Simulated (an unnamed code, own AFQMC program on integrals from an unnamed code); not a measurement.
# SiGeH (doublet): AFQMC on the coupled-cluster ladder at scale of all distances = 1.275, cc-pVDZ

Aim: compute SiGeH (doublet) with auxiliary-field quantum Monte Carlo on the same integrals as coupled cluster, and set the energies side by side.

Method: cc-pVDZ, frozen cores; program: unnamed code, Gaussian basis, and an in-house AFQMC program on its integrals; all values are calculated.

To be run: PBE (unrestricted); r2SCAN (unrestricted); PBE0 (unrestricted); B3LYP (unrestricted); wB97M-V (unrestricted); B2PLYP (unrestricted); CCSD(T) on UHF; CCSDT(Q) on UHF; CCSD(T) on ROHF; CCSDT(Q) on ROHF; Phaseless AFQMC, CISD trial on ROHF.

10 further runs of the same task are left out: 1 for a known fault of the program, 9 that didn't finish.

**1. The geometry**

The geometry derives from a PBE0/def2-TZVP stationary point (not a proven minimum). All distances are scaled together. No spin-orbit coupling is included. The filled d shell of Ge may be among the frozen orbitals whatever the setting's name suggests; the logs give the count.

3 atoms, charge 0, spin multiplicity 2.

Atoms are counted from 1 here; the program's logs count them from 0.

Bond lengths: Si1–Ge2 2.792 Å.

**2. PBE (unrestricted)**

in.yaml reads:

```yaml
crystal:
  periodic: [false, false, false]
  atoms:
    - {symbol: Si, position_ang: [0.000000, 0.000000, 0.295180]}
    - {symbol: Ge, position_ang: [0.000000, 0.000000, -2.497008]}
    - {symbol: H, position_ang: [0.000000, 0.000000, 2.201828]}
basis:
  gaussian: {orbitals: cc-pVDZ}
magnetization: {spin_polarized: true, initial_magnetization: 1}
hamiltonian: {xc: {name: PBE}}
output: {orbitals: {seedname: orbitals}}
```

Run with:

```
$ dft run in.yaml --threads 1 --pin off --events-out ev --progress --plain --max-ram 1382MiB
```

Log:

```text
Functional definition: PBE
  name "PBE"
  cite "Perdew, Burke & Ernzerhof, Phys. Rev. Lett. 77, 3865 (1996) doi:10.1103/PhysRevLett.77.3865"
  parent pbe
  parameter kappa = 0.804
  parameter beta = 0.06672455060314922
  exchange = pbe_x(kappa = kappa, mu = beta*pi^2/3)
  correlation = pbe_c(beta = beta)
558 factors; integrals over basis functions are off by at most 1.6e-3 eV
mean field evaluation 1: about -64392.9294 eV, gradient 1.2e1 eV
mean field evaluation 2: about -64364.7427 eV, gradient 4.4e1 eV
mean field evaluation 4: about -64394.2475 eV, gradient 1.8e0 eV
mean field evaluation 8: about -64394.2828 eV, gradient 8.3e-2 eV
mean field evaluation 16: about -64394.2882 eV, gradient 5.2e-1 eV
mean field evaluation 32: about -64392.3743 eV, gradient 6.2e0 eV
mean field evaluation 64: about -64393.5048 eV, gradient 6.7e-1 eV
mean field evaluation 96: about -64393.4928 eV, gradient 6.9e-1 eV
mean field evaluation 128: about -64392.4794 eV, gradient 6.4e0 eV
mean field evaluation 160: about -64393.4034 eV, gradient 6.7e-1 eV
mean field evaluation 192: about -64394.2828 eV, gradient 4.9e-2 eV
mean field -64394.30111122 eV, -2366.4469178123 hartree, gradient 3.6e-6 eV, S^2 1.033020; 17 other end points of the search recorded, 0 dependent functions left out
reference -64394.30114164 eV, -2366.4469189304 hartree; 24, 23 occupied and 26, 27 virtual orbitals, 558 factors
Total energy: -64394.30114164 eV, -2366.4469189304 hartree
```

Wall time 12 s (1 thread of Arm Neoverse V2, shared host).

From the report: ⟨S²⟩ of the determinant 1.033 (pure doublet: 0.75).

**3. r2SCAN (unrestricted)**

in.yaml: that of step 2 with these lines changed.

```diff
@@ -9,3 +9,2 @@
 magnetization: {spin_polarized: true, initial_magnetization: 1}
-hamiltonian: {xc: {name: PBE}}
-output: {orbitals: {seedname: orbitals}}
+hamiltonian: {xc: {name: r2SCAN}}
```

The command is unchanged.

Log (excerpt; [...] marks lines left out):

```text
Functional definition: r2SCAN
  name "r2SCAN"
  cite "Furness, Kaplan, Ning, Perdew & Sun, J. Phys. Chem. Lett. 11, 8208 (2020) doi:10.1021/acs.jpclett.0c02405"
  cite "Furness, Kaplan, Ning, Perdew & Sun, J. Phys. Chem. Lett. 11, 9248 (2020) doi:10.1021/acs.jpclett.0c03077"
  parent r2scan
[...]
558 factors; integrals over basis functions are off by at most 1.6e-3 eV
[...]
mean field -64405.52462276 eV, -2366.8593742537 hartree, gradient 3.6e-5 eV, S^2 1.376812; 18 other end points of the search recorded, 0 dependent functions left out
reference -64405.52463299 eV, -2366.8593746297 hartree; 24, 23 occupied and 26, 27 virtual orbitals, 558 factors
Total energy: -64405.52463299 eV, -2366.8593746297 hartree
```

Run time: 23 s. Hardware: 1 thread of Arm Neoverse V2, shared host.

From the report: ⟨S²⟩ of the determinant 1.377 (pure doublet: 0.75). The determinant is far from a pure spin state, so its energy mixes those of several spin states (harmless only where they are near-degenerate, as at dissociation).

**4. PBE0 (unrestricted)**

in.yaml: that of step 3 with these lines changed.

```diff
@@ -9,2 +9,3 @@
 magnetization: {spin_polarized: true, initial_magnetization: 1}
-hamiltonian: {xc: {name: r2SCAN}}
+hamiltonian: {xc: {name: PBE0}}
+output: {orbitals: {seedname: orbitals}}
```

Same command.

Log (excerpt; [...] marks lines left out):

```text
Functional definition: PBE0
  name "PBE0"
  cite "Adamo & Barone, J. Chem. Phys. 110, 6158 (1999) doi:10.1063/1.478522"
  cite "Perdew, Burke & Ernzerhof, Phys. Rev. Lett. 77, 3865 (1996) doi:10.1103/PhysRevLett.77.3865"
  parent pbe
[...]
558 factors; integrals over basis functions are off by at most 1.6e-3 eV
[...]
mean field -64396.10469214 eV, -2366.5131981886 hartree, gradient 4.2e-5 eV, S^2 1.393856; 10 other end points of the search recorded, 0 dependent functions left out
reference -64396.10471573 eV, -2366.5131990555 hartree; 24, 23 occupied and 26, 27 virtual orbitals, 558 factors
Total energy: -64396.10471573 eV, -2366.5131990555 hartree
```

Wall time 8.5 s (1 thread of Arm Neoverse V2, shared host).

From the report: ⟨S²⟩ of the determinant 1.394 (pure doublet: 0.75). The determinant is far from a pure spin state, so its energy mixes those of several spin states (harmless only where they are near-degenerate, as at dissociation).

**5. B3LYP (unrestricted)**

in.yaml: that of step 4 with these lines changed.

```diff
@@ -9,3 +9,2 @@
 magnetization: {spin_polarized: true, initial_magnetization: 1}
-hamiltonian: {xc: {name: PBE0}}
-output: {orbitals: {seedname: orbitals}}
+hamiltonian: {xc: {name: B3LYP}}
```

Same command.

Log (excerpt; [...] marks lines left out):

```text
Functional definition: B3LYP
  name "B3LYP"
  cite "Stephens, Devlin, Chabalowski & Frisch, J. Phys. Chem. 98, 11623 (1994) doi:10.1021/j100096a001"
  cite "Becke, Phys. Rev. A 38, 3098 (1988) doi:10.1103/PhysRevA.38.3098"
  cite "Lee, Yang & Parr, Phys. Rev. B 37, 785 (1988) doi:10.1103/PhysRevB.37.785"
  cite "Vosko, Wilk & Nusair, Can. J. Phys. 58, 1200 (1980) doi:10.1139/p80-159"
[...]
558 factors; integrals over basis functions are off by at most 1.6e-3 eV
[...]
mean field -64408.52222612 eV, -2366.9695341456 hartree, gradient 3.0e-5 eV, S^2 1.242135; 10 other end points of the search recorded, 0 dependent functions left out
reference -64408.52243673 eV, -2366.9695418854 hartree; 24, 23 occupied and 26, 27 virtual orbitals, 558 factors
Total energy: -64408.52243673 eV, -2366.9695418854 hartree
```

It took 9 s on 1 thread of Arm Neoverse V2, shared host.

From the report: ⟨S²⟩ of the determinant 1.242 (pure doublet: 0.75).

**6. wB97M-V (unrestricted)**

in.yaml: that of step 5 with these lines changed.

```diff
@@ -9,2 +9,3 @@
 magnetization: {spin_polarized: true, initial_magnetization: 1}
-hamiltonian: {xc: {name: B3LYP}}
+hamiltonian: {xc: {name: wB97M-V}}
+output: {orbitals: {seedname: orbitals}}
```

The command is unchanged.

Log (excerpt; [...] marks lines left out):

```text
Functional definition: wB97M-V
  name "wB97M-V"
  cite "Mardirossian & Head-Gordon, J. Chem. Phys. 144, 214110 (2016) doi:10.1063/1.4952647"
  cite "Becke, J. Chem. Phys. 107, 8554 (1997) doi:10.1063/1.475007"
  cite "Vydrov & Van Voorhis, J. Chem. Phys. 133, 244103 (2010) doi:10.1063/1.3521275"
  # Of w^i u^j: cxij and so on, Table III.
[...]
  gx(w, u) = 1 - cx + cx01*u + cx10*w
  gss(w, u) = css00 + css04*u^4 + css10*w + css20*w^2 + css43*w^4*u^3
  gos(w, u) = cos00 + cos10*w + (cos20 + cos21*u)*w^2 + (cos60 + cos61*u)*w^6
[...]
      + integral(e_c_pw_mod_opposite_spin*gos(b97_w_opposite, b97_u_opposite)) + vv10(b, c)
558 factors; integrals over basis functions are off by at most 1.6e-3 eV
164 factors; integrals over basis functions are off by at most 1.0e-5 eV
[...]
mean field -64402.63543236 eV, -2366.7531984652 hartree, gradient 3.2e-5 eV, S^2 1.397756; 9 other end points of the search recorded, 0 dependent functions left out
reference -64402.63546440 eV, -2366.7531996427 hartree; 24, 23 occupied and 26, 27 virtual orbitals, 558 factors
Total energy: -64402.63546440 eV, -2366.7531996427 hartree
```

Run time: 36 s. Hardware: 1 thread of Arm Neoverse V2, shared host.

From the report: ⟨S²⟩ of the determinant 1.398 (pure doublet: 0.75). The determinant is far from a pure spin state, so its energy mixes those of several spin states (harmless only where they are near-degenerate, as at dissociation).

**7. B2PLYP (unrestricted)**

in.yaml: that of step 6 with these lines changed.

```diff
@@ -9,3 +9,3 @@
 magnetization: {spin_polarized: true, initial_magnetization: 1}
-hamiltonian: {xc: {name: wB97M-V}}
-output: {orbitals: {seedname: orbitals}}
+hamiltonian: {xc: {name: B2PLYP}}
+correlation: {electrons: outside_noble_gas}
```

Same command.

Log (excerpt; [...] marks lines left out):

```text
Functional definition: B2PLYP
  name "B2PLYP"
  cite "Grimme, J. Chem. Phys. 124, 034108 (2006) doi:10.1063/1.2148954"
  cite "Becke, Phys. Rev. A 38, 3098 (1988) doi:10.1103/PhysRevA.38.3098"
  cite "Lee, Yang & Parr, Phys. Rev. B 37, 785 (1988) doi:10.1103/PhysRevB.37.785"
[...]
558 factors; integrals over basis functions are off by at most 1.6e-3 eV
[...]
mean field -64390.40182333 eV, -2366.3036216255 hartree, gradient 2.7e-6 eV, S^2 1.529284; 13 other end points of the search recorded, 0 dependent functions left out
19 core orbitals not correlated: weight in the atoms' cores, before any rotation towards them, 1.000 or more for the frozen orbitals, at most 0.000 for the correlated occupied ones
reference -64390.40195719 eV, -2366.3036265448 hartree; 5, 4 occupied and 26, 27 virtual orbitals, 558 factors
second order -4.78296121 eV of doubles, -0.00000000 eV of singles
Total energy: -64391.69335672 eV, -2366.3510846021 hartree
```

Run time: 11 s. Hardware: 1 thread of Arm Neoverse V2, shared host.

From the report: ⟨S²⟩ of the determinant 1.529 (pure doublet: 0.75). The determinant is far from a pure spin state, so its energy mixes those of several spin states (harmless only where they are near-degenerate, as at dissociation).

**8. CCSD(T) on UHF**

in.yaml: that of step 7 with these lines changed.

```diff
@@ -9,3 +9,2 @@
 magnetization: {spin_polarized: true, initial_magnetization: 1}
-hamiltonian: {xc: {name: B2PLYP}}
-correlation: {electrons: outside_noble_gas}
+correlation: {method: ccsd_t, electrons: outside_noble_gas, hamiltonian_folder: ham}
```

Launched as before.

Log (excerpt; [...] marks lines left out):

```text
Functional definition: HF
  name "HF"
  cite "Fock, Z. Phys. 61, 126 (1930) doi:10.1007/BF01340294"
  parent pbe
[...]
558 factors; integrals over basis functions are off by at most 1.6e-3 eV
[...]
mean field -64346.94839461 eV, -2364.7067375738 hartree, gradient 2.4e-6 eV, S^2 1.717374; 28 other end points of the search recorded, 0 dependent functions left out
determinant -64346.94839461 eV, -2364.7067375738 hartree, with singles and doubles -64351.43892575 eV, -2364.8717615492 hartree
determinant -64346.81860443 eV, -2364.7019678728 hartree, with singles and doubles -64351.33574420 eV, -2364.8679696972 hartree
determinant -64346.28660182 eV, -2364.6824171373 hartree, with singles and doubles -64350.70460804 eV, -2364.8447758712 hartree
determinant -64346.01277417 eV, -2364.6723541568 hartree, with singles and doubles -64350.46834672 eV, -2364.8360934279 hartree
[...]
determinant -64346.81860443 eV, -2364.7019678728 hartree, with singles and doubles -64351.38010553 eV, -2364.8695999460 hartree
determinant -64345.87383393 eV, -2364.6672481972 hartree, with singles and doubles -64351.37866293 eV, -2364.8695469317 hartree
determinant -64345.82989106 eV, -2364.6656333265 hartree, with singles and doubles -64351.37452534 eV, -2364.8693948780 hartree
determinant -64345.60379032 eV, -2364.6573242777 hartree, with singles and doubles -64351.39199881 eV, -2364.8700370160 hartree
19 core orbitals not correlated: weight in the atoms' cores, before any rotation towards them, 1.000 or more for the frozen orbitals, at most 0.000 for the correlated occupied ones
reference -64346.94839461 eV, -2364.7067375738 hartree; 5, 4 occupied and 26, 27 virtual orbitals, 558 factors
second order -3.28370844 eV of doubles, -0.00000000 eV of singles
cycle   1  -4.52715538 eV  change   -1.1e-6 eV  update   2.9e-6
perturbative correction -0.25038710 eV, -0.0092015561 hartree
Total energy: -64351.72593708 eV, -2364.8823090213 hartree
```

It took 27 s on 1 thread of Arm Neoverse V2, shared host.

From the report: ⟨S²⟩ of the determinant 1.717 (pure doublet: 0.75); correlation -4.7775 eV; T1 0.077; largest double amplitude 0.16. The determinant is far from a pure spin state, so its energy mixes those of several spin states (harmless only where they are near-degenerate, as at dissociation).

This run also writes the integrals to the folder ham.

(Continued in part 2 of 2.)
